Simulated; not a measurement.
# InP: response to strain

InP is deformed so: equal xx and yy strain of +2 %. What stress and forces result, by LAPW, PAW and all-electron datasets made for the crystal?

Program: an electronic-structure code. Level of theory: DFT PBEsol, scalar-relativistic. These are calculated values, not measurements.

## Step 1: The structure to begin with

Symmetry: Fm-3m, No. 225, cubic system. The conventional cell has a = 5.710 Å, b = 5.710 Å, c = 5.710 Å, α = 90.00°, β = 90.00°, γ = 90.00°. In (site symmetry m-3m) has 6 P at 2.85 Å as nearest neighbours. P (site symmetry m-3m) has 6 In at 2.85 Å as nearest neighbours.

Structure file:

```
In P
1.0
     0.00000    2.85500    2.85500
     2.85500    0.00000    2.85500
     2.85500    2.85500    0.00000
In P
1 1
Direct
  0.00000 0.00000 0.00000
  0.50000 0.50000 0.50000
```

Atoms are numbered in the order of the input: In1, P2.

## Step 2: The deformed structure

Space group Fm-3m before, I4/mmm after.

## Step 3: Full-potential LAPW

Contents of input.yaml:

```yaml
crystal:
  lattice:
    - [0.0, 2.9121, 2.855]
    - [2.9121, 0.0, 2.855]
    - [2.9121, 2.9121, 0.0]
  atoms:
    - { symbol: In, position: [0.0, 0.0, 0.0] }
    - { symbol: P, position: [0.5, 0.5, 0.5] }
kpoints:
  mp_grid: { grid: [11, 11, 11] }
  band_path:
    path:
      - [0.0, 0.0, 0.0]
      - [0.0, 0.5, 0.5]
      - [0.25, 0.75, 0.5]
      - [0.0, 0.5, 0.0]
      - [0.0, 0.0, 0.0]
      - [0.5, 0.5, 0.0]
      - [0.38005, 0.61995, 0.0]
      - [-0.38005, 0.38005, 0.0]
      - [0.0, 0.0, 0.0]
    npoints: 5
scf:
  occupations: { method: fermi_dirac, width: 0.03 }
hamiltonian:
  xc: pbesol
  pseudopotentials: { kind: all_electron, lapw: { basis_error: 0.00025 } }
output:
  forces: true
  stress: true
  eigenvalues: true
```

Run with:

```sh
dft run input.yaml --threads 1 --pin off --max-ram 3072MiB --backend cpu --events-out ev --progress --plain --runs-dir out
```

Log, cut to the lines that bear on the results:

```text
LAPW: plane waves up to 7.487 Å⁻¹, error target 2.5e-4 eV per atom; small_component_spin mean_spin; P in spheres of 1.246 Å, 13 of its electrons in bands, Dirac shells []; In in spheres of 1.609 Å, 21 of its electrons in bands, Dirac shells []
[...]
Pseudopotentials: kind: all_electron
Pseudopotential: In, LAPW, valence charge 21, Koelling and Harmon's equation, gaussian nucleus
Pseudopotential: P, LAPW, valence charge 13, Koelling and Harmon's equation, gaussian nucleus
Functional definition: PBEsol
[...]
Crystal: 2 atoms, lattice volume = 48.423 Å³
Basis set: ecut = 213.56660597198515 eV, 331 PW (Γ), exchange–correlation at level 2
Bands: 21, of which v1, the nominal top of the filled ones, is band 17 counted from 1 (16 counted from 0)
Symmetry: 16 space group operations
Space group: I4/mmm (ITA 139), of the structure as read, at distance tolerance 3.6e-5 Å
k-points: 126 of 1331
[...]
SCF iter   1: F=—  HF=-169266.951814 eV  |F-HF|=—  |Δ(HF+E_count)|=         —  Δρ=2.49e-2  dr2=6.31e-1  ethr=1.85e-3  ⟨swp⟩=2.0  Hψ=17512  notcnv=0
[...]
the basis was enlarged: its passes take 145.0 KiB over the memory plan, 1 of 1 planned eigensolver slots
[...]
SCF iter   9: F=-169266.690997 eV  HF=-169266.690997 eV  |F-HF|=1.57e-8  |Δ(HF+E_count)|=   7.57e-8  Δρ=6.40e-6  dr2=2.85e-8  ethr=9.17e-10  ⟨swp⟩=2.0  Hψ=7751  notcnv=0
[...]
NSCF: frozen V_eff on 41 k-points
SCF converged after 9 iterations
Free energy (F): -169266.690997 eV
[...]
E sigma→0 (E₀):  -169266.689501 eV
Entropy (-TS):   -0.002992 eV (-1.496 meV/atom)
Fermi energy:    9.465571 eV
[...]
--- Forces (eV/Å), atoms counted from 1 ---
  atom   1  In    -0.00000000     0.00000000     0.00000000
  atom   2  P      0.00000000     0.00000000    -0.00000000
[...]
--- Stress (GPa, compression-positive) ---
      -10.019230       0.000000       0.000000
        0.000000     -10.019230       0.000000
        0.000000       0.000000      -8.792357
  P = ⅓ Tr σ = -9.6103 GPa (-96.103 kbar)
--- Band table (eV; the first three rows and the last of 126) ---
  k-point 0: bands = ["-158.0698", "-108.8228", "-108.8202", "-108.8202", "-105.3321", "-63.8564", "-63.8564", "-63.8516", "-4.5232", "-4.5201", "-4.5082", "-4.5082", "-4.5019", "-1.6355", "8.9997", "9.1843", "9.3612", "9.3612", "16.4443", "16.4443", "16.5799"]
[...]
```

Run time: 31 s. Hardware: 1 thread of Arm Neoverse V1, shared host; peak memory 0.49 GiB.

In short: pressure -9.61 GPa; no gap.

## Step 4: PAW on the default files

Contents of input.yaml:

```yaml
crystal:
  lattice:
    - [0.0, 2.9121, 2.855]
    - [2.9121, 0.0, 2.855]
    - [2.9121, 2.9121, 0.0]
  atoms:
    - { symbol: In, position: [0.0, 0.0, 0.0] }
    - { symbol: P, position: [0.5, 0.5, 0.5] }
kpoints:
  mp_grid: { grid: [11, 11, 11] }
scf:
  occupations: { method: fermi_dirac, width: 0.03 }
hamiltonian:
  xc: pbesol
  pseudopotentials: { kind: paw }
output:
  forces: true
  stress: true
  eigenvalues: true
  efg: { contact_densities: true }
  write_density: true
  write_potential: true
  elf: true
  volumetric_format: npy
```

Run with:

```sh
dft run input.yaml --threads 1 --pin off --max-ram 3072MiB --backend cpu --events-out ev --progress --plain --runs-dir out
```

Log, cut to the lines that bear on the results:

```text
In: output.efg is read without spin–orbit coupling, which moves field gradients at and beside such atoms by some per cent and up to a factor of two; PAW files take it under magnetization.noncollinear and magnetization.spin_orbit
[...]
Pseudopotentials: kind: paw
Pseudopotential: In, paw, valence charge 13, recommended cutoff 420 eV (normal)
Pseudopotential: P, paw, valence charge 5, recommended cutoff 420 eV (normal)
[... 1 set-up line as earlier in the session ...]
[...]
Crystal: 2 atoms, lattice volume = 48.423 Å³
Basis set: ecut = 420 eV, 941 PW (Γ), exchange–correlation on 60×60×60 points (8 copies of the dense FFT grid, shifted against one another)
Bands: 13, of which v1, the nominal top of the filled ones, is band 9 counted from 1 (8 counted from 0)
[... 2 set-up lines as earlier in the session ...]
k-points: 126 of 1331
[...]
Fermi energy:    7.278190 eV
[...]
--- Forces (eV/Å), atoms counted from 1 ---
  atom   1  In     0.00000000     0.00000000    -0.00000000
  atom   2  P      0.00000000     0.00000000     0.00000000
[...]
--- Stress (GPa, compression-positive) ---
      -10.031082       0.000000       0.000000
        0.000000     -10.031082       0.000000
        0.000000       0.000000      -8.806597
  P = ⅓ Tr σ = -9.6229 GPa (-96.229 kbar)
--- PAW observables at the nuclei: V_zz in 10²¹ V/m², potentials from the cell's mean, atoms counted from 1 ---
  atom   1  In V_zz =    -1.720026   η = 0.0000   by run symmetry: allowed
            electrostatic potential = -7936.626606 V   contact ρ = 1131371.887152 e/Å³
  atom   2  P  V_zz =    +0.185065   η = 0.0000   by run symmetry: allowed
            electrostatic potential = -1495.041367 V   contact ρ = 15969.547308 e/Å³
--- Band table (eV; the first three rows and the last of 126) ---
  k-point 0: bands = ["-6.7112", "-6.7088", "-6.6966", "-6.6966", "-6.6908", "-3.8226", "6.8129", "6.9971", "7.1741", "7.1741", "14.2568", "14.2568", "14.3923"]
[...]
```

Run time: 8.8 s. Hardware: 1 thread of Arm Neoverse V1, shared host; peak memory 0.41 GiB.

This run gives: pressure -9.62 GPa; no gap; Vzz In1 -1.72 (η = 0.00), P2 0.19 (η = 0.00) (10²¹ V/m²).

The fields are shown in the conventional cell of this run's space group, carried over from its grid by interpolation.

Density in a lattice plane of the grid's cell (edges 4.12 and 5.71 Å, at 0.000 of the third edge), which holds In and P.

Values in e/Å³, 12 rows by 8 columns:
```
 5.53  2.15  0.29  0.08  0.05  0.08  0.29  2.15
 0.61  0.35  0.12  0.05  0.04  0.05  0.12  0.35
 0.27  0.19  0.09  0.04  0.03  0.04  0.09  0.19
 0.51  0.36  0.15  0.06  0.04  0.06  0.15  0.36
 0.51  0.64  0.30  0.09  0.05  0.09  0.30  0.64
 0.03  0.56  0.39  0.12  0.07  0.12  0.39  0.56
 0.51  0.64  0.30  0.09  0.05  0.09  0.30  0.64
 0.51  0.36  0.15  0.06  0.04  0.06  0.15  0.36
 0.27  0.19  0.09  0.04  0.03  0.04  0.09  0.19
 0.61  0.35  0.12  0.05  0.04  0.05  0.12  0.35
 5.53  2.15  0.29  0.08  0.05  0.08  0.29  2.15
13.04  4.76  0.46  0.10  0.07  0.10  0.46  4.76
```
Columns run along the first of these edges and rows up along the second, over one cell in 8 and 12 even steps from the bottom left corner. Atoms in the plane (fractional): In at (0.00, 0.00), P at (0.00, 0.50).

ELF in the same plane.

Values, 12 rows by 8 columns:
```
0.06 0.21 0.21 0.15 0.08 0.15 0.21 0.21
0.25 0.22 0.19 0.08 0.04 0.08 0.19 0.22
0.46 0.40 0.21 0.05 0.02 0.05 0.21 0.40
0.85 0.78 0.50 0.12 0.04 0.12 0.50 0.78
0.35 0.74 0.73 0.28 0.08 0.28 0.73 0.74
0.05 0.44 0.79 0.35 0.10 0.35 0.79 0.44
0.35 0.74 0.73 0.28 0.08 0.28 0.73 0.74
0.85 0.78 0.50 0.12 0.04 0.12 0.50 0.78
0.46 0.40 0.21 0.05 0.02 0.05 0.21 0.40
0.25 0.22 0.19 0.08 0.04 0.08 0.19 0.22
0.06 0.21 0.21 0.15 0.08 0.15 0.21 0.21
0.00 0.08 0.24 0.17 0.09 0.17 0.24 0.08
```
Columns run along the first of these edges and rows up along the second, over one cell in 8 and 12 even steps from the bottom left corner. Atoms in the plane (fractional): In at (0.00, 0.00), P at (0.00, 0.50).

Both are smooth fields of the valence electrons: close to the nuclei they are not physical.

Maxima of ELF outside the ion cores: 0.85 in the shell around P, 0.8 Å from P.

## Step 5: All-electron PAW on datasets made for the crystal

Edit input.yaml of step 4 so:

```diff
@@ -14,3 +14,3 @@
   xc: pbesol
-  pseudopotentials: { kind: paw }
+  pseudopotentials: { kind: all_electron, datasets: crystal }
 output:
@@ -20,5 +20 @@
   efg: { contact_densities: true }
-  write_density: true
-  write_potential: true
-  elf: true
-  volumetric_format: npy
```

Run with:

```sh
dft run input.yaml --threads 1 --pin off --max-ram 3072MiB --backend cpu --events-out ev --progress --plain --runs-dir out
```

Log, cut to the lines that bear on the results:

```text
[...]
In: output.efg is read without spin–orbit coupling, which moves field gradients at and beside such atoms by some per cent and up to a factor of two; PAW files take it under magnetization.noncollinear and magnetization.spin_orbit
[...]
[... 1 set-up line as earlier in the session ...]
Pseudopotential: In, paw, valence charge 13, recommended cutoff 240 eV (normal), Koelling and Harmon's equation, gaussian nucleus
Pseudopotential: P, paw, valence charge 5, recommended cutoff 240 eV (normal), Koelling and Harmon's equation, gaussian nucleus
[... 1 set-up line as earlier in the session ...]
[...]
Crystal: 2 atoms, lattice volume = 48.423 Å³
Basis set: ecut = 240 eV, 411 PW (Γ), exchange–correlation on 48×48×48 points (8 copies of the dense FFT grid, shifted against one another)
Bands: 13, of which v1, the nominal top of the filled ones, is band 9 counted from 1 (8 counted from 0)
[... 1 set-up line as earlier in the session ...]
[...]
--- Forces (eV/Å), atoms counted from 1 ---
  atom   1  In     0.00000000     0.00000000    -0.00000000
  atom   2  P      0.00000000     0.00000000    -0.00000000
[...]
--- Stress (GPa, compression-positive) ---
      -10.018481       0.000000       0.000000
        0.000000     -10.018481      -0.000000
        0.000000       0.000000      -8.791291
  P = ⅓ Tr σ = -9.6094 GPa (-96.094 kbar)
--- PAW observables at the nuclei: V_zz in 10²¹ V/m², potentials from the cell's mean, atoms counted from 1 ---
  atom   1  In V_zz =    -1.716138   η = 0.0000   by run symmetry: allowed
            electrostatic potential = -7934.682109 V   contact ρ = 1131301.974207 e/Å³
  atom   2  P  V_zz =    +0.181467   η = 0.0000   by run symmetry: allowed
            electrostatic potential = -1493.682604 V   contact ρ = 15982.387548 e/Å³
--- Band table (eV; the first three rows and the last of 126) ---
  k-point 0: bands = ["-4.5231", "-4.5200", "-4.5080", "-4.5080", "-4.5017", "-1.6355", "8.9997", "9.1843", "9.3612", "9.3612", "16.4443"]
[...]
```

Wall time 11 s (1 thread of Arm Neoverse V1, shared host); peak memory 0.47 GiB.

Result: pressure -9.61 GPa; no gap; Vzz In1 -1.72 (η = 0.00), P2 0.18 (η = 0.00) (10²¹ V/m²).

## Step 6: Side by side

Stress (GPa, compression positive):

| method | xx | yy | zz | yz | xz | xy |
| --- | --- | --- | --- | --- | --- | --- |
| LAPW | -10.02 | -10.02 | -8.79 | 0.00 | 0.00 | 0.00 |
| PAW | -10.03 | -10.03 | -8.81 | 0.00 | 0.00 | 0.00 |
| crystal datasets | -10.02 | -10.02 | -8.79 | 0.00 | 0.00 | 0.00 |

```
          method  pressure (GPa)  Vzz In1 (10²¹ V/m²)  Vzz P2 (10²¹ V/m²)  SCF cycles, all passes
            LAPW           -9.61                    –                   –                       9
             PAW           -9.62                -1.72                0.19                       7
crystal datasets           -9.61                -1.72                0.18                       8
```

## Step 7: Summary of results

| quantity | value |
| --- | --- |
| pressure | LAPW -9.61, PAW -9.62, crystal datasets -9.61 GPa |
| largest shear or deviatoric stress (LAPW) | 0.82 GPa |

What this shows: The largest part of the stress beyond the pressure is 0.82 GPa in size, in the zz component; the atoms are carried along and not relaxed. No run of the undeformed cell stands beside it, so the pressure holds what the given cell had before the change. PAW: stress within 0.01 GPa of LAPW. Crystal datasets: stress within 0.01 GPa of LAPW.
